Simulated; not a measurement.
# BGe (quartet): wave-function methods side by side at distance Ge1–B2 = 6.771 Å, cc-pVDZ

How much of the correlation energy of BGe (quartet) does each wave-function method recover here?

The runs use an electronic-structure code, Gaussian basis; cc-pVDZ, core rule «outside noble gas», up to 15 orbitals frozen.

The runs, in order: UHF; CCSD(T) on ROHF; CCSD(T) on UHF; BCCD(T) on ROHF; CISD; CCSDT(Q) on ROHF; CCSDT(Q) on UHF; CASSCF and MRCISD+Q, 5 electrons in 5 orbitals; CASSCF and NEVPT2, 5 electrons in 5 orbitals; CASSCF and MRCISD+Q, 7 electrons in 8 orbitals; CASSCF and MRCISD+Q(relaxed), 7 electrons in 8 orbitals; CASSCF and NEVPT2, 7 electrons in 8 orbitals; Full CI.

16 further runs of the same task are left out: 1 for a known fault of the program, 11 that didn't finish, 4 set aside as unsound or not needed.

**1. The geometry**

The geometry derives from a PBE0/def2-TZVP stationary point (not a proven minimum). One bond is set to the value named and the two fragments are kept rigid. No spin-orbit coupling is included. The filled d shell of Ge may be among the frozen orbitals whatever the setting's name suggests; the logs give the count.

2 atoms, charge 0, spin multiplicity 4.

Atoms are counted from 1 here; the program's logs count them from 0.

No contacts short enough for the rule that draws bonds.

In the tables R marks a restricted open-shell determinant and U an unrestricted one; 'pair' is the active space of 5 electrons in 5 orbitals; 'valence' is the active space of 7 electrons in 8 orbitals; energies count from the table's Hartree-Fock row.

**2. UHF**

Contents of in.yaml:

```yaml
crystal:
  periodic: [false, false, false]
  atoms:
    - {symbol: Ge, position_ang: [0.000000, 0.000000, 0.000000]}
    - {symbol: B, position_ang: [0.000000, 0.000000, 6.771000]}
basis:
  gaussian: {orbitals: cc-pVDZ}
magnetization: {spin_polarized: true, initial_magnetization: 3}
hamiltonian: {xc: hf}
output: {orbitals: {seedname: orbitals}}
```

The run is started by

```
dft run in.yaml --threads 1 --pin off --events-out ev --progress --plain --max-ram 2393MiB
```

The log of the run:

```text
Functional definition: HF
  name "HF"
  cite "Fock, Z. Phys. 61, 126 (1930) doi:10.1007/BF01340294"
  parent pbe
  exchange = exact_x
  correlation = 0
462 factors; integrals over basis functions are off by at most 6.4e-5 eV
mean field evaluation 1: about -57132.8206 eV, gradient 8.8e0 eV
mean field evaluation 2: about -57132.8226 eV, gradient 8.8e0 eV
mean field evaluation 4: about -57133.4786 eV, gradient 4.6e0 eV
mean field evaluation 8: about -57133.4789 eV, gradient 4.6e0 eV
mean field evaluation 16: about -57139.0616 eV, gradient 3.9e-6 eV
mean field evaluation 32: about -57139.0605 eV, gradient 3.7e-2 eV
mean field evaluation 64: about -57139.0571 eV, gradient 3.9e-2 eV
mean field evaluation 96: about -57139.0355 eV, gradient 7.2e-1 eV
mean field evaluation 128: about -57139.0594 eV, gradient 4.2e-3 eV
mean field evaluation 160: about -57138.9844 eV, gradient 2.1e0 eV
mean field evaluation 192: about -57139.0544 eV, gradient 1.6e-1 eV
mean field evaluation 224: about -57139.0589 eV, gradient 1.6e-6 eV
mean field evaluation 256: about -57138.9344 eV, gradient 2.7e0 eV
mean field -57139.06162457 eV, -2099.8217844561 hartree, gradient 3.8e-6 eV, S^2 3.766330; 4 other end points of the search recorded, 0 dependent functions left out
reference -57139.06162457 eV, -2099.8217844561 hartree; 20, 17 occupied and 21, 24 virtual orbitals, 462 factors
Total energy: -57139.06162457 eV, -2099.8217844561 hartree
```

Wall time 3.6 s (1 thread of Arm Neoverse N1, shared host).

From the report: ⟨S²⟩ of the determinant 3.766 (pure quartet: 3.75).

**3. CCSD(T) on ROHF**

Contents of in.yaml:

```yaml
crystal:
  periodic: [false, false, false]
  atoms:
    - {symbol: Ge, position_ang: [0.000000, 0.000000, 0.000000]}
    - {symbol: B, position_ang: [0.000000, 0.000000, 6.771000]}
basis:
  gaussian: {orbitals: cc-pVDZ}
magnetization: {spin_polarized: false, initial_magnetization: 3}
correlation: {method: ccsd_t, electrons: outside_noble_gas}
```

The command is unchanged.

The log of the run, cut to the lines that bear on the results:

```text
Functional definition: HF
  name "HF"
  cite "Fock, Z. Phys. 61, 126 (1930) doi:10.1007/BF01340294"
  parent pbe
[...]
462 factors; integrals over basis functions are off by at most 6.4e-5 eV
[...]
mean field -57138.87692382 eV, -2099.8149968285 hartree, gradient 9.2e-6 eV, S^2 3.750000; 26 other end points of the search recorded, 0 dependent functions left out
[...]
determinant -57138.87692382 eV, -2099.8149968285 hartree, with singles and doubles -57142.17458393 eV, -2099.9361836023 hartree
determinant -57138.87414156 eV, -2099.8148945823 hartree, with singles and doubles -57142.17213373 eV, -2099.9360935593 hartree
determinant -57138.87304152 eV, -2099.8148541567 hartree, with singles and doubles -57142.17117368 eV, -2099.9360582780 hartree
determinant -57138.87020864 eV, -2099.8147500501 hartree, with singles and doubles -57142.16869988 eV, -2099.9359673674 hartree
[...]
determinant -57138.87414156 eV, -2099.8148945823 hartree, with singles and doubles -57142.17281285 eV, -2099.9361185164 hartree
determinant -57138.87304152 eV, -2099.8148541567 hartree, with singles and doubles -57142.17184769 eV, -2099.9360830472 hartree
determinant -57138.87020864 eV, -2099.8147500501 hartree, with singles and doubles -57142.16940095 eV, -2099.9359931312 hartree
determinant -57138.87016277 eV, -2099.8147483647 hartree, with singles and doubles -57142.16927463 eV, -2099.9359884891 hartree
15 core orbitals not correlated: weight in the atoms' cores, before any rotation towards them, 1.000 or more for the frozen orbitals, at most 0.000 for the correlated occupied ones
reference -57138.87692382 eV, -2099.8149968285 hartree; 5, 2 occupied and 21, 24 virtual orbitals, 462 factors
second order -2.14146860 eV of doubles, -0.11271160 eV of singles
cycle   1  -3.29832066 eV  change    5.3e-7 eV  update   2.7e-6
perturbative correction -0.04529826 eV, -0.0016646802 hartree
Total energy: -57142.22054274 eV, -2099.9378725574 hartree
```

Wall time 23 s (1 thread of Arm Neoverse N1, shared host).

From the report: correlation -3.3436 eV; T1 0.020; largest double amplitude 0.13.

**4. CCSD(T) on UHF**

in.yaml, as its differences from that of step 3:

```diff
@@ -7,3 +7,3 @@
   gaussian: {orbitals: cc-pVDZ}
-magnetization: {spin_polarized: false, initial_magnetization: 3}
+magnetization: {spin_polarized: true, initial_magnetization: 3}
 correlation: {method: ccsd_t, electrons: outside_noble_gas}
```

Launched as before.

The log of the run, cut to the lines that bear on the results:

```text
Functional definition: HF
  name "HF"
  cite "Fock, Z. Phys. 61, 126 (1930) doi:10.1007/BF01340294"
  parent pbe
[...]
462 factors; integrals over basis functions are off by at most 6.4e-5 eV
[...]
mean field -57139.06162457 eV, -2099.8217844561 hartree, gradient 1.1e-6 eV, S^2 3.766330; 38 other end points of the search recorded, 0 dependent functions left out
determinant -57139.06162457 eV, -2099.8217844561 hartree, with singles and doubles -57142.18829142 eV, -2099.9366873433 hartree
determinant -57139.05891919 eV, -2099.8216850351 hartree, with singles and doubles -57142.18582520 eV, -2099.9365967116 hartree
determinant -57139.05784737 eV, -2099.8216456463 hartree, with singles and doubles -57142.18487087 eV, -2099.9365616404 hartree
determinant -57139.05507844 eV, -2099.8215438901 hartree, with singles and doubles -57142.18238646 eV, -2099.9364703400 hartree
[...]
determinant -57139.05891919 eV, -2099.8216850351 hartree, with singles and doubles -57142.18670146 eV, -2099.9366289135 hartree
determinant -57139.05784737 eV, -2099.8216456463 hartree, with singles and doubles -57142.18574243 eV, -2099.9365936695 hartree
determinant -57139.05507844 eV, -2099.8215438901 hartree, with singles and doubles -57142.18329676 eV, -2099.9365037930 hartree
determinant -57139.05504365 eV, -2099.8215426114 hartree, with singles and doubles -57142.18316632 eV, -2099.9364989995 hartree
15 core orbitals not correlated: weight in the atoms' cores, before any rotation towards them, 1.000 or more for the frozen orbitals, at most 0.000 for the correlated occupied ones
reference -57139.06162457 eV, -2099.8217844561 hartree; 5, 2 occupied and 21, 24 virtual orbitals, 462 factors
second order -2.08692780 eV of doubles, -0.00000000 eV of singles
cycle   1  -3.12750655 eV  change   -6.8e-7 eV  update   2.6e-6
perturbative correction -0.04131787 eV, -0.0015184035 hartree
Total energy: -57142.23044899 eV, -2099.9382366055 hartree
```

It took 30 s on 1 thread of Arm Neoverse N1, shared host.

From the report: ⟨S²⟩ of the determinant 3.766 (pure quartet: 3.75); correlation -3.1688 eV; T1 0.009; largest double amplitude 0.13.

**5. BCCD(T) on ROHF**

Contents of in.yaml:

```yaml
crystal:
  periodic: [false, false, false]
  atoms:
    - {symbol: Ge, position_ang: [0.000000, 0.000000, 0.000000]}
    - {symbol: B, position_ang: [0.000000, 0.000000, 6.771000]}
basis:
  gaussian: {orbitals: cc-pVDZ}
magnetization: {spin_polarized: false, initial_magnetization: 3}
correlation: {method: bccd_t, electrons: outside_noble_gas}
```

The command is unchanged.

The log of the run, cut to the lines that bear on the results:

```text
Functional definition: HF
  name "HF"
  cite "Fock, Z. Phys. 61, 126 (1930) doi:10.1007/BF01340294"
  parent pbe
[...]
462 factors; integrals over basis functions are off by at most 6.4e-5 eV
[...]
mean field -57138.87692382 eV, -2099.8149968285 hartree, gradient 9.2e-6 eV, S^2 3.750000; 26 other end points of the search recorded, 0 dependent functions left out
[...]
determinant -57138.87692382 eV, -2099.8149968285 hartree, with singles and doubles -57142.17458393 eV, -2099.9361836023 hartree
determinant -57138.87414156 eV, -2099.8148945823 hartree, with singles and doubles -57142.17213373 eV, -2099.9360935593 hartree
determinant -57138.87304152 eV, -2099.8148541567 hartree, with singles and doubles -57142.17117368 eV, -2099.9360582780 hartree
determinant -57138.87020864 eV, -2099.8147500501 hartree, with singles and doubles -57142.16869988 eV, -2099.9359673674 hartree
[...]
determinant -57138.87304152 eV, -2099.8148541567 hartree, with singles and doubles -57142.17184769 eV, -2099.9360830472 hartree
determinant -57138.87020864 eV, -2099.8147500501 hartree, with singles and doubles -57142.16940095 eV, -2099.9359931312 hartree
determinant -57138.87016277 eV, -2099.8147483647 hartree, with singles and doubles -57142.16927463 eV, -2099.9359884891 hartree
15 core orbitals not correlated: weight in the atoms' cores, before any rotation towards them, 1.000 or more for the frozen orbitals, at most 0.000 for the correlated occupied ones
reference -57138.87692382 eV, -2099.8149968285 hartree; 5, 2 occupied and 21, 24 virtual orbitals, 462 factors
second order -2.14146860 eV of doubles, -0.11271160 eV of singles
cycle   1  -3.30243699 eV  change   -4.1e-3 eV  update   1.4e-3
[...]
cycle   6  -3.30066395 eV  change    2.9e-6 eV  update   6.1e-6
perturbative correction -0.04305859 eV, -0.0015823739 hartree
Total energy: -57142.22064636 eV, -2099.9378763654 hartree
```

It took 23 s on 1 thread of Arm Neoverse N1, shared host.

From the report: correlation -3.3437 eV; largest double amplitude 0.13.

**6. CISD**

in.yaml, as its differences from that of step 5:

```diff
@@ -8,2 +8,2 @@
 magnetization: {spin_polarized: false, initial_magnetization: 3}
-correlation: {method: bccd_t, electrons: outside_noble_gas}
+correlation: {active_space: {ras: {orbitals: [2, 3, 21], electrons: 7, max_holes: 2, max_particles: 2}, fixed_orbitals: true}}
```

Launched as before.

The log of the run, cut to the lines that bear on the results:

```text
Functional definition: HF
  name "HF"
  cite "Fock, Z. Phys. 61, 126 (1930) doi:10.1007/BF01340294"
  parent pbe
[...]
462 factors; integrals over basis functions are off by at most 6.4e-5 eV
[...]
mean field -57138.87692382 eV, -2099.8149968285 hartree, gradient 9.2e-6 eV, S^2 3.750000; 24 other end points of the search recorded, 0 dependent functions left out
reference -57138.87692382 eV, -2099.8149968285 hartree; 20, 17 occupied and 21, 24 virtual orbitals, 462 factors
state -57141.99311739 eV, -2099.9295148302 hartree
Total energy: -57141.99311739 eV, -2099.9295148302 hartree
```

Wall time 8.5 s (1 thread of Arm Neoverse N1, shared host).

From the report: 6,478 determinants.

**7. CCSDT(Q) on ROHF**

in.yaml, as its differences from that of step 6:

```diff
@@ -8,2 +8,2 @@
 magnetization: {spin_polarized: false, initial_magnetization: 3}
-correlation: {active_space: {ras: {orbitals: [2, 3, 21], electrons: 7, max_holes: 2, max_particles: 2}, fixed_orbitals: true}}
+correlation: {method: ccsdt_q, electrons: outside_noble_gas}
```

Launched as before.

The log of the run, cut to the lines that bear on the results:

```text
Functional definition: HF
  name "HF"
  cite "Fock, Z. Phys. 61, 126 (1930) doi:10.1007/BF01340294"
  parent pbe
[...]
713 factors; integrals over basis functions are off by at most 5.1e-8 eV
[...]
mean field -57138.87692579 eV, -2099.8149969011 hartree, gradient 9.2e-6 eV, S^2 3.750000; 26 other end points of the search recorded, 0 dependent functions left out
[...]
determinant -57138.87692579 eV, -2099.8149969011 hartree, with singles and doubles -57142.17458849 eV, -2099.9361837700 hartree
determinant -57138.87414345 eV, -2099.8148946519 hartree, with singles and doubles -57142.17213799 eV, -2099.9360937159 hartree
determinant -57138.87412880 eV, -2099.8148941133 hartree, with singles and doubles -57142.17212495 eV, -2099.9360932364 hartree
determinant -57138.87305743 eV, -2099.8148547413 hartree, with singles and doubles -57142.17119015 eV, -2099.9360588834 hartree
[...]
determinant -57138.87304252 eV, -2099.8148541934 hartree, with singles and doubles -57142.17185088 eV, -2099.9360831645 hartree
determinant -57138.87021598 eV, -2099.8147503201 hartree, with singles and doubles -57142.16941029 eV, -2099.9359934748 hartree
determinant -57138.87016401 eV, -2099.8147484103 hartree, with singles and doubles -57142.16927827 eV, -2099.9359886231 hartree
[...]
15 core orbitals not correlated: weight in the atoms' cores, before any rotation towards them, 1.000 or more for the frozen orbitals, at most 0.000 for the correlated occupied ones
reference -57138.87692579 eV, -2099.8149969011 hartree; 5, 2 occupied and 21, 24 virtual orbitals, 713 factors
second order -2.14147185 eV of doubles, -0.11271172 eV of singles
cycle   1  -2.92642729 eV  change   -6.7e-1 eV  update   8.1e-2
[...]
cycle  29  -3.36150986 eV  change   -4.7e-9 eV  update   2.2e-7
perturbative correction -0.00075924 eV, -0.0000279014 hartree
Total energy: -57142.23919489 eV, -2099.9385580114 hartree
```

It took 38 s on 1 thread of Arm Neoverse N1, shared host.

From the report: correlation -3.3623 eV; T1 0.020; largest double amplitude 0.13.

**8. CCSDT(Q) on UHF**

in.yaml, as its differences from that of step 7:

```diff
@@ -7,3 +7,3 @@
   gaussian: {orbitals: cc-pVDZ}
-magnetization: {spin_polarized: false, initial_magnetization: 3}
+magnetization: {spin_polarized: true, initial_magnetization: 3}
 correlation: {method: ccsdt_q, electrons: outside_noble_gas}
```

Same command.

The log of the run, cut to the lines that bear on the results:

```text
Functional definition: HF
  name "HF"
  cite "Fock, Z. Phys. 61, 126 (1930) doi:10.1007/BF01340294"
  parent pbe
[...]
713 factors; integrals over basis functions are off by at most 5.1e-8 eV
[...]
mean field -57139.06162683 eV, -2099.8217845389 hartree, gradient 1.2e-6 eV, S^2 3.766330; 38 other end points of the search recorded, 0 dependent functions left out
determinant -57139.06162683 eV, -2099.8217845389 hartree, with singles and doubles -57142.18829550 eV, -2099.9366874932 hartree
determinant -57139.05892135 eV, -2099.8216851146 hartree, with singles and doubles -57142.18582891 eV, -2099.9365968476 hartree
determinant -57139.05889785 eV, -2099.8216842510 hartree, with singles and doubles -57142.18580775 eV, -2099.9365960701 hartree
determinant -57139.05787064 eV, -2099.8216465015 hartree, with singles and doubles -57142.18489010 eV, -2099.9365623470 hartree
[...]
determinant -57139.05784650 eV, -2099.8216456144 hartree, with singles and doubles -57142.18574366 eV, -2099.9365937149 hartree
determinant -57139.05508586 eV, -2099.8215441629 hartree, with singles and doubles -57142.18330578 eV, -2099.9365041244 hartree
determinant -57139.05504519 eV, -2099.8215426682 hartree, with singles and doubles -57142.18316977 eV, -2099.9364991262 hartree
15 core orbitals not correlated: weight in the atoms' cores, before any rotation towards them, 1.000 or more for the frozen orbitals, at most 0.000 for the correlated occupied ones
reference -57139.06162683 eV, -2099.8217845389 hartree; 5, 2 occupied and 21, 24 virtual orbitals, 713 factors
second order -2.08693097 eV of doubles, -0.00000000 eV of singles
cycle   1  -2.73762113 eV  change   -6.5e-1 eV  update   8.1e-2
[...]
cycle  32  -3.18603334 eV  change    2.2e-8 eV  update   3.1e-7
perturbative correction -0.00072779 eV, -0.0000267459 hartree
Total energy: -57142.24838796 eV, -2099.9388958504 hartree
```

Wall time 50 s (1 thread of Arm Neoverse N1, shared host).

From the report: ⟨S²⟩ of the determinant 3.766 (pure quartet: 3.75); correlation -3.1868 eV; T1 0.009; largest double amplitude 0.13.

**9. CASSCF and MRCISD+Q, 5 electrons in 5 orbitals**

Contents of in.yaml:

```yaml
crystal:
  periodic: [false, false, false]
  atoms:
    - {symbol: Ge, position_ang: [0.000000, 0.000000, 0.000000]}
    - {symbol: B, position_ang: [0.000000, 0.000000, 6.771000]}
basis:
  gaussian: {orbitals: cc-pVDZ}
magnetization: {spin_polarized: false, initial_magnetization: 3}
correlation: {method: fic_mrcisd_q, electrons: outside_noble_gas, active_space: {window: {electrons: 5, orbitals: 5}}}
```

The command is unchanged.

The log of the run, cut to the lines that bear on the results:

```text
Functional definition: HF
  name "HF"
  cite "Fock, Z. Phys. 61, 126 (1930) doi:10.1007/BF01340294"
  parent pbe
[...]
462 factors; integrals over basis functions are off by at most 6.4e-5 eV
[...]
mean field -57138.87692382 eV, -2099.8149968285 hartree, gradient 9.2e-6 eV, S^2 3.750000; 24 other end points of the search recorded, 0 dependent functions left out
reference -57138.87692382 eV, -2099.8149968285 hartree; 20, 17 occupied and 21, 24 virtual orbitals, 462 factors
state -57139.37465279 eV, -2099.8332880309 hartree
contracted CI cycle   1: correlation 0.00000000 eV, 0.0000000000 hartree, residual 9.29e0 eV
contracted CI cycle   2: correlation -2.53289242 eV, -0.0930820795 hartree, residual 1.83e0 eV
contracted CI cycle   3: correlation -2.65864622 eV, -0.0977034465 hartree, residual 6.38e-1 eV
contracted CI cycle   4: correlation -2.67357826 eV, -0.0982521889 hartree, residual 1.93e-1 eV
contracted CI cycle   5: correlation -2.67495177 eV, -0.0983026645 hartree, residual 4.74e-2 eV
contracted CI cycle   6: correlation -2.67502255 eV, -0.0983052657 hartree, residual 1.00e-2 eV
contracted CI cycle   7: correlation -2.67502553 eV, -0.0983053751 hartree, residual 1.98e-3 eV
contracted CI cycle   8: correlation -2.67502566 eV, -0.0983053800 hartree, residual 7.35e-4 eV
state -57139.37465279 eV, -2099.8332880309 hartree; corrected -57142.29921733 eV, -2099.9407637954 hartree
Total energy: -57142.29921733 eV, -2099.9407637954 hartree
```

It took 25 s on 1 thread of Arm Neoverse N1, shared host.

From the report: 8 determinants; active occupations 1.93, 1.00, 1.00, 1.00, 0.07.

**10. CASSCF and NEVPT2, 5 electrons in 5 orbitals**

in.yaml, as its differences from that of step 9:

```diff
@@ -8,2 +8,2 @@
 magnetization: {spin_polarized: false, initial_magnetization: 3}
-correlation: {method: fic_mrcisd_q, electrons: outside_noble_gas, active_space: {window: {electrons: 5, orbitals: 5}}}
+correlation: {method: sc_nevpt2, electrons: outside_noble_gas, active_space: {window: {electrons: 5, orbitals: 5}}}
```

Launched as before.

The log of the run, cut to the lines that bear on the results:

```text
Functional definition: HF
  name "HF"
  cite "Fock, Z. Phys. 61, 126 (1930) doi:10.1007/BF01340294"
  parent pbe
[...]
462 factors; integrals over basis functions are off by at most 6.4e-5 eV
[...]
mean field -57138.87692382 eV, -2099.8149968285 hartree, gradient 9.2e-6 eV, S^2 3.750000; 24 other end points of the search recorded, 0 dependent functions left out
reference -57138.87692382 eV, -2099.8149968285 hartree; 20, 17 occupied and 21, 24 virtual orbitals, 462 factors
state -57139.37465279 eV, -2099.8332880309 hartree
state -57139.37465279 eV, -2099.8332880309 hartree; corrected -57141.28215102 eV, -2099.9033872979 hartree
Total energy: -57141.28215102 eV, -2099.9033872979 hartree
```

Wall time 25 s (1 thread of Arm Neoverse N1, shared host).

From the report: 8 determinants; active occupations 1.93, 1.00, 1.00, 1.00, 0.07.

**11. CASSCF and MRCISD+Q, 7 electrons in 8 orbitals**

Contents of in.yaml:

```yaml
crystal:
  periodic: [false, false, false]
  atoms:
    - {symbol: Ge, position_ang: [0.000000, 0.000000, 0.000000]}
    - {symbol: B, position_ang: [0.000000, 0.000000, 6.771000]}
basis:
  gaussian: {orbitals: cc-pVDZ}
magnetization: {spin_polarized: false, initial_magnetization: 3}
correlation: {method: fic_mrcisd_q, electrons: outside_noble_gas, active_space: {window: {electrons: 7, orbitals: 8}, shells: [{species: B, l: s, shell: 2}, {species: B, l: p, shell: 2}, {species: Ge, l: s, shell: 4}, {species: Ge, l: p, shell: 4}]}}
```

Launched as before.

The log of the run, cut to the lines that bear on the results:

```text
Functional definition: HF
  name "HF"
  cite "Fock, Z. Phys. 61, 126 (1930) doi:10.1007/BF01340294"
  parent pbe
[...]
713 factors; integrals over basis functions are off by at most 5.1e-8 eV
[...]
mean field -57138.87692579 eV, -2099.8149969011 hartree, gradient 9.2e-6 eV, S^2 3.750000; 24 other end points of the search recorded, 0 dependent functions left out
reference -57138.87692579 eV, -2099.8149969011 hartree; 20, 17 occupied and 21, 24 virtual orbitals, 713 factors
state -57140.12291229 eV, -2099.8607860602 hartree
contracted CI cycle   1: correlation 0.00000000 eV, 0.0000000000 hartree, residual 8.27e0 eV
contracted CI cycle   2: correlation -1.97418248 eV, -0.0725498681 hartree, residual 1.49e0 eV
contracted CI cycle   3: correlation -2.02785845 eV, -0.0745224234 hartree, residual 1.60e-1 eV
contracted CI cycle   4: correlation -2.02864160 eV, -0.0745512036 hartree, residual 3.72e-2 eV
contracted CI cycle   5: correlation -2.02867743 eV, -0.0745525206 hartree, residual 5.50e-3 eV
contracted CI cycle   6: correlation -2.02867818 eV, -0.0745525479 hartree, residual 1.30e-3 eV
contracted CI cycle   7: correlation -2.02867822 eV, -0.0745525495 hartree, residual 3.00e-4 eV
state -57140.12291229 eV, -2099.8607860602 hartree; corrected -57142.27864927 eV, -2099.9400079329 hartree
Total energy: -57142.27864927 eV, -2099.9400079329 hartree
Checks for a lower state left out: starts, orbital_swaps
```

It took 16 s on 1 thread of Arm Neoverse N1, shared host.

From the report: 400 determinants; active occupations 1.97, 1.89, 1.00, 1.00, 1.00, 0.05, 0.05, 0.03.

(Continued in part 2 of 2.)
